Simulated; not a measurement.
# GaAs: a line through an energy map, part 2 of 2

How does the energy of GaAs (F-43m, No. 216; 2 atoms in the cell) vary with length along [111] over the lengths across it, at volume per atom = 18.47 Å³?

DFT LDA, scalar-relativistic, plane waves, PAW. Earlier steps stand in the parts before.

## 6. Point (18.47 Å³, 1.041)

input.yaml reads:

```yaml
crystal:
  lattice:
    - [0.0, 2.6080457566, 2.6080457566]
    - [2.6080457566, 0.0, 2.6080457566]
    - [2.6793323406, 2.6793323406, -0.071286584]
  atoms:
    - { symbol: Ga, position: [0.0, 0.0, 0.0] }
    - { symbol: As, position: [0.75, 0.75, 0.75] }
basis:
  ecutwfc: 420
kpoints:
  mp_grid: { grid: [12, 12, 12] }
hamiltonian:
  xc: lda
  pseudopotentials: { kind: paw, paw: { folder: soft_1 } }
scf:
  occupations: { method: gaussian, width: 0.05 }
output:
  forces: true
  stress: true
  eigenvalues: true
```

Run with:

```console
> dft run input.yaml --threads 1 --pin off --max-ram 2048MiB --backend cpu --events-out ev --progress --plain --runs-dir out
```

Output:

```text
Warning: <dir> the record states the generating functional pbe (its physics header spells it `PBE`), which answers neither for hamiltonian.xc's functional nor for the lda family's — results may be inconsistent (PPs are generated against a specific XC)
Warning: <dir> the record states the generating functional pbe (its physics header spells it `PBE`), which answers neither for hamiltonian.xc's functional nor for the lda family's — results may be inconsistent (PPs are generated against a specific XC)
Warning: RAYON_NUM_THREADS=1 ignored (pool sized by the plan → 1); use --threads N
Engine: dft, aarch64-unknown-linux-gnu
Pseudopotentials: kind: paw
Pseudopotential: Ga, paw, valence charge 13, recommended cutoff 420 eV (normal), <dir>
Pseudopotential: As, paw, valence charge 15, recommended cutoff 420 eV (normal), <dir>
Functional definition: SPW92
  exchange = slater_x
  correlation = pw_c
Crystal: 2 atoms, lattice volume = 36.934 Å³
Basis set: ecut = 420 eV, 725 PW (Γ)
Bands: 18, of which v1, the nominal top of the filled ones, is band 14 counted from 1 (13 counted from 0)
Symmetry: 6 space group operations
Space group: R3m (ITA 160), of the structure as read, at distance tolerance 3.3e-5 Å
k-points: 189 of 1728 (time reversal used)
Non-local potential: Ga, projectors of the file, l = 0: 2, l = 1: 2, l = 2: 3, l = 3: 1
Non-local potential: As, projectors of the file, l = 0: 2, l = 1: 2, l = 2: 3, l = 3: 1
PAW form: soft (Blöchl's): semilocal exchange-correlation on the pseudo side does not see the compensation charge
PAW frozen core: Ga, regenerated for the run's functional, and the local potential with it (the file was generated under x = pbe(κ = 0.804, μ = 0.2195149727645171), c = pbe(β = 0.06672455060314922))
PAW frozen core: As, regenerated for the run's functional, and the local potential with it (the file was generated under x = pbe(κ = 0.804, μ = 0.2195149727645171), c = pbe(β = 0.06672455060314922))
PAW one-centre angular grid: Ga, 590 points (default); XC on 64 Gauss nodes
PAW one-centre angular grid: As, 590 points (default); XC on 64 Gauss nodes
Initial density: superposition of atomic densities (chi_scale 0.1, normalization cell, long waves kept (reshape's long-wave potential 0.00 eV rms))
Initial wavefunctions: pseudopotential atomic-orbital guess
Functional: x = slater, c = lda
SCF iter   1: F=—  HF=-8481.095041 eV  |F-HF|=—  |Δ(HF+E_count)|=         —  Δρ=4.88e-2  dr2=6.04e-1  ethr=3.10e-3  ⟨swp⟩=5.8  Hψ=16887  notcnv=0
preconditioner: auto → none  [insulator: Δε(μ)=1.184 eV  Ē_g=16.794 eV  σ=0.050 eV  W_gap=1.00  n_scr=14 (ndim 8)  ℏωp=25.9 eV  f_vac=0.000  D(μ)=0.00/eV (n_scr^D=0)  ε∞_Penn≈3.4]
SCF iter   2: F=—  HF=-8480.935124 eV  |F-HF|=—  |Δ(HF+E_count)|=   1.60e-1  Δρ=2.08e-2  dr2=9.24e-2  ethr=2.16e-3  ⟨swp⟩=2.0  Hψ=5670  notcnv=0
SCF iter   3: F=—  HF=-8480.913107 eV  |F-HF|=—  |Δ(HF+E_count)|=   2.20e-2  Δρ=4.33e-3  dr2=2.59e-3  ethr=3.30e-4  ⟨swp⟩=3.2  Hψ=6850  notcnv=0
SCF iter   4: F=—  HF=-8480.911280 eV  |F-HF|=—  |Δ(HF+E_count)|=   1.83e-3  Δρ=8.37e-4  dr2=1.32e-4  ethr=9.23e-6  ⟨swp⟩=2.0  Hψ=6730  notcnv=0
SCF iter   5: F=—  HF=-8480.911289 eV  |F-HF|=—  |Δ(HF+E_count)|=   8.66e-6  Δρ=4.08e-4  dr2=3.90e-5  ethr=4.70e-7  ⟨swp⟩=2.0  Hψ=6048  notcnv=0
SCF iter   6: F=—  HF=-8480.911275 eV  |F-HF|=—  |Δ(HF+E_count)|=   1.42e-5  Δρ=6.87e-5  dr2=8.81e-7  ethr=1.39e-7  ⟨swp⟩=2.0  Hψ=6048  notcnv=0
SCF iter   7: F=-8480.911275 eV  HF=-8480.911275 eV  |F-HF|=2.23e-8  |Δ(HF+E_count)|=   2.42e-7  Δρ=1.67e-5  dr2=5.30e-8  ethr=3.57e-10  ⟨swp⟩=6.0  Hψ=16419  notcnv=0
SCF 1 converged in 7 iterations: F = -8480.911275 eV  dr2 = 5.30e-8
SCF converged after 7 iterations
Free energy (F): -8480.911275 eV
Harris-Foulkes:  -8480.911275 eV  (|F-HF|=2.23e-8)
Internal energy: -8480.911275 eV  (E = F + TS)
E sigma→0 (E₀):  -8480.911275 eV
Fermi energy:    11.062534 eV
--- Per-component energies (eV) ---
  E_band       = -261.974690
  E_kinetic    = 217.139827
  E_local      = -3367.923403  (includes V_loc(G=0)·N_el)
  E_nonlocal   = -480.385293
  E_hartree    = 2016.091553
  E_xc         = -136.930103
  E_vxc        = -135.077629  (∫ρ·V_xc dr)
  E_paw        = -3847.653301  (= ΣΔE_a)
  E_vpaw       = -527.901907  (= ΣTr[D̂ρ^β])
  E_aug_tail   = -0.000183  (compensation charges beyond the density's cutoff)
  E_ewald      = -2885.054081
  E_core_change = 3.803710  (= ΣΔE_core)
  E_smearing   = -0.000000  (= −TS)
  E_closure    = 0.000000  (closes the sum)
  Σ components = -8480.911275   (vs F -8480.911275, Δ=0.00e0)
--- Forces (eV/Å), atoms counted from 1 ---
  atom   1  Ga     0.38614429     0.38614429    -0.38614429
  atom   2  As    -0.38616910    -0.38616910     0.38616910
  max |Σ_I F_I| component: 2.48e-5 eV/Å
--- Stress (GPa, compression-positive) ---
       19.642245      -3.592446       3.592446
       -3.592446      19.642245       3.592446
        3.592446       3.592446      19.642245
  P = ⅓ Tr σ = 19.6422 GPa (196.422 kbar)
--- Band table (eV; the first three rows and the last of 189) ---
  k-point 0: bands = ["-25.0412", "-25.0412", "-25.0397", "-25.0211", "-25.0211", "-4.8236", "-4.8236", "-4.8136", "-4.6767", "-4.6767", "-3.8274", "10.4371", "10.6754", "10.6754", "12.3390", "14.0290", "14.5354", "14.5354"]
  k-point 1: bands = ["-25.0411", "-25.0411", "-25.0397", "-25.0211", "-25.0211", "-4.8322", "-4.8211", "-4.8211", "-4.6768", "-4.6768", "-3.7209", "9.2141", "10.5409", "10.5409", "13.2023", "14.2354", "14.7240", "14.7240"]
  k-point 2: bands = ["-25.0408", "-25.0408", "-25.0396", "-25.0210", "-25.0210", "-4.8729", "-4.8145", "-4.8145", "-4.6768", "-4.6768", "-3.4206", "7.4211", "10.2283", "10.2283", "13.2242", "15.1337", "15.1337", "15.6675"]
  k-point 188: bands = ["-25.0405", "-25.0396", "-25.0365", "-25.0208", "-25.0198", "-5.0146", "-4.7678", "-4.7383", "-4.6939", "-4.6744", "-0.5118", "3.0528", "5.7896", "7.3561", "14.2529", "14.6765", "17.9058", "18.8919"]
```

It took 24 s on 1 thread of Arm Neoverse N1, shared host; peak memory 0.4 GiB.

That is 198 meV/atom from the zero.

## 7. The run at (18.47 Å³, 1.084)

Edit input.yaml of step 6 so:

```diff
@@ -2,5 +2,5 @@
   lattice:
-    - [0.0, 2.6080457566, 2.6080457566]
-    - [2.6080457566, 0.0, 2.6080457566]
-    - [2.6793323406, 2.6793323406, -0.071286584]
+    - [0.0, 2.5733316327, 2.5733316327]
+    - [2.5733316327, 0.0, 2.5733316327]
+    - [2.7169235378, 2.7169235378, -0.1435919051]
   atoms:
```

Run with:

```console
> dft run input.yaml --threads 1 --pin off --max-ram 2048MiB --backend cpu --events-out ev --progress --plain --runs-dir out
```

Output:

```text
Warning: <dir> the record states the generating functional pbe (its physics header spells it `PBE`), which answers neither for hamiltonian.xc's functional nor for the lda family's — results may be inconsistent (PPs are generated against a specific XC)
Warning: <dir> the record states the generating functional pbe (its physics header spells it `PBE`), which answers neither for hamiltonian.xc's functional nor for the lda family's — results may be inconsistent (PPs are generated against a specific XC)
Warning: RAYON_NUM_THREADS=1 ignored (pool sized by the plan → 1); use --threads N
[... 7 set-up lines as earlier in the session ...]
Crystal: 2 atoms, lattice volume = 36.934 Å³
Basis set: ecut = 420 eV, 713 PW (Γ)
Bands: 18, of which v1, the nominal top of the filled ones, is band 14 counted from 1 (13 counted from 0)
[... 2 set-up lines as earlier in the session ...]
k-points: 189 of 1728 (time reversal used)
[... 10 set-up lines as earlier in the session ...]
SCF iter   1: F=—  HF=-8481.007063 eV  |F-HF|=—  |Δ(HF+E_count)|=         —  Δρ=4.89e-2  dr2=6.22e-1  ethr=3.10e-3  ⟨swp⟩=5.7  Hψ=16565  notcnv=0
preconditioner: auto → none  [insulator: Δε(μ)=1.019 eV  Ē_g=16.800 eV  σ=0.050 eV  W_gap=1.00  n_scr=14 (ndim 8)  ℏωp=25.9 eV  f_vac=0.000  D(μ)=0.00/eV (n_scr^D=0)  ε∞_Penn≈3.4]
SCF iter   2: F=—  HF=-8480.837713 eV  |F-HF|=—  |Δ(HF+E_count)|=   1.69e-1  Δρ=2.07e-2  dr2=9.16e-2  ethr=2.22e-3  ⟨swp⟩=2.0  Hψ=5670  notcnv=0
SCF iter   3: F=—  HF=-8480.815755 eV  |F-HF|=—  |Δ(HF+E_count)|=   2.20e-2  Δρ=4.33e-3  dr2=2.62e-3  ethr=3.27e-4  ⟨swp⟩=3.4  Hψ=6906  notcnv=0
SCF iter   4: F=—  HF=-8480.814165 eV  |F-HF|=—  |Δ(HF+E_count)|=   1.59e-3  Δρ=7.83e-4  dr2=1.25e-4  ethr=9.35e-6  ⟨swp⟩=2.0  Hψ=6655  notcnv=0
SCF iter   5: F=—  HF=-8480.814153 eV  |F-HF|=—  |Δ(HF+E_count)|=   1.20e-5  Δρ=4.18e-4  dr2=3.23e-5  ethr=4.46e-7  ⟨swp⟩=2.0  Hψ=5103  notcnv=0
SCF iter   6: F=—  HF=-8480.814146 eV  |F-HF|=—  |Δ(HF+E_count)|=   6.27e-6  Δρ=7.96e-5  dr2=1.69e-6  ethr=1.15e-7  ⟨swp⟩=2.0  Hψ=6048  notcnv=0
SCF iter   7: F=—  HF=-8480.814146 eV  |F-HF|=—  |Δ(HF+E_count)|=   6.46e-7  Δρ=2.01e-5  dr2=6.96e-8  ethr=3.57e-10  ⟨swp⟩=3.9  Hψ=18382  notcnv=0
SCF iter   8: F=-8480.814146 eV  HF=-8480.814146 eV  |F-HF|=7.08e-10  |Δ(HF+E_count)|=   2.28e-8  Δρ=2.52e-6  dr2=1.41e-9  ethr=2.48e-10  ⟨swp⟩=4.0  Hψ=12184  notcnv=0
SCF 1 converged in 8 iterations: F = -8480.814146 eV  dr2 = 1.41e-9
SCF converged after 8 iterations
Free energy (F): -8480.814146 eV
Harris-Foulkes:  -8480.814146 eV  (|F-HF|=7.08e-10)
Internal energy: -8480.814146 eV  (E = F + TS)
E sigma→0 (E₀):  -8480.814146 eV
Fermi energy:    11.039751 eV
--- Per-component energies (eV) ---
  E_band       = -262.077427
  E_kinetic    = 217.274592
  E_local      = -3374.744841  (includes V_loc(G=0)·N_el)
  E_nonlocal   = -480.428837
  E_hartree    = 2019.346795
  E_xc         = -136.992175
  E_vxc        = -135.150614  (∫ρ·V_xc dr)
  E_paw        = -3847.552376  (= ΣΔE_a)
  E_vpaw       = -527.719995  (= ΣTr[D̂ρ^β])
  E_aug_tail   = -0.000197  (compensation charges beyond the density's cutoff)
  E_ewald      = -2881.520817
  E_core_change = 3.803710  (= ΣΔE_core)
  E_smearing   = -0.000000  (= −TS)
  E_closure    = 0.000000  (closes the sum)
  Σ components = -8480.814146   (vs F -8480.814146, Δ=0.00e0)
--- Forces (eV/Å), atoms counted from 1 ---
  atom   1  Ga     0.69784593     0.69784593    -0.69784593
  atom   2  As    -0.69785780    -0.69785780     0.69785780
  max |Σ_I F_I| component: 1.19e-5 eV/Å
--- Stress (GPa, compression-positive) ---
       20.519093      -6.831873       6.831873
       -6.831873      20.519093       6.831873
        6.831873       6.831873      20.519093
  P = ⅓ Tr σ = 20.5191 GPa (205.191 kbar)
--- Band table (eV; the first three rows and the last of 189) ---
  k-point 0: bands = ["-25.0400", "-25.0400", "-25.0382", "-25.0186", "-25.0186", "-4.8415", "-4.8415", "-4.8326", "-4.6895", "-4.6895", "-3.8338", "10.2151", "10.7659", "10.7659", "11.9320", "14.0831", "14.7744", "14.7744"]
  k-point 1: bands = ["-25.0399", "-25.0399", "-25.0382", "-25.0186", "-25.0186", "-4.8488", "-4.8395", "-4.8395", "-4.6895", "-4.6895", "-3.7364", "8.9330", "10.6529", "10.6529", "13.1684", "14.0624", "14.9334", "14.9334"]
  k-point 2: bands = ["-25.0396", "-25.0396", "-25.0381", "-25.0186", "-25.0186", "-4.8848", "-4.8341", "-4.8341", "-4.6893", "-4.6893", "-3.4613", "7.1686", "10.3834", "10.3834", "13.5522", "15.2866", "15.2866", "15.3103"]
  k-point 188: bands = ["-25.0395", "-25.0385", "-25.0348", "-25.0178", "-25.0170", "-5.0400", "-4.7855", "-4.7422", "-4.7064", "-4.6892", "-0.4268", "3.0349", "5.7026", "7.3790", "13.9167", "14.4219", "18.3021", "19.2720"]
```

Run time: 27 s. Hardware: 1 thread of Arm Neoverse N1, shared host; peak memory 0.41 GiB.

On the map this point reads 246 meV/atom.

## 8. What came out

The summary covers parts 1 to 2.

```
length along [111] over the lengths across it, relative to the cubic cell  step  energy (meV/atom)  slope (meV/atom per unit)  pressure (GPa)  band gap on the k-mesh (eV)  largest force on an atom (eV/Å)
                                                                    0.886     –                356                      −3440           22.39                         0.21                             3.02
                                                                    0.923     3                256                      −2092           20.66                         0.54                             1.81
                                                                    0.961     4                199                       −955           19.66                         0.74                             0.82
                                                                    1.000     5                181                          0           19.34                         0.92                             0.00
                                                                    1.041     6                198                        796           19.64                         0.78                             0.67
                                                                    1.084     7                246                       1453           20.52                         0.55                             1.21
                                                                    1.128     –                324                       1991           21.92                         0.30                             1.64
```

Energies count from the relaxed crystal. Rows without a step come from runs not printed here or follow by symmetry. Slopes come from the forces (and the stress, where the cell changes), not from differences of energies.

The lowest point of the line is at 1.000, 181 meV/atom from the zero. A fit to energies and slopes at the lowest point and its two neighbours puts the minimum at 1.0000, with a curvature of about 22000 meV/atom per (unit)². The highest point computed, at 0.886, lies 175 meV/atom above the lowest. This is one cut through a surface in two coordinates; the map's lowest point lies off it. A rigid map gives upper bounds: relaxing the other coordinates can only lower a point. 

These are semilocal Kohn-Sham gaps, which aren't the measured quantity. Such gaps usually fall short of the measured ones.
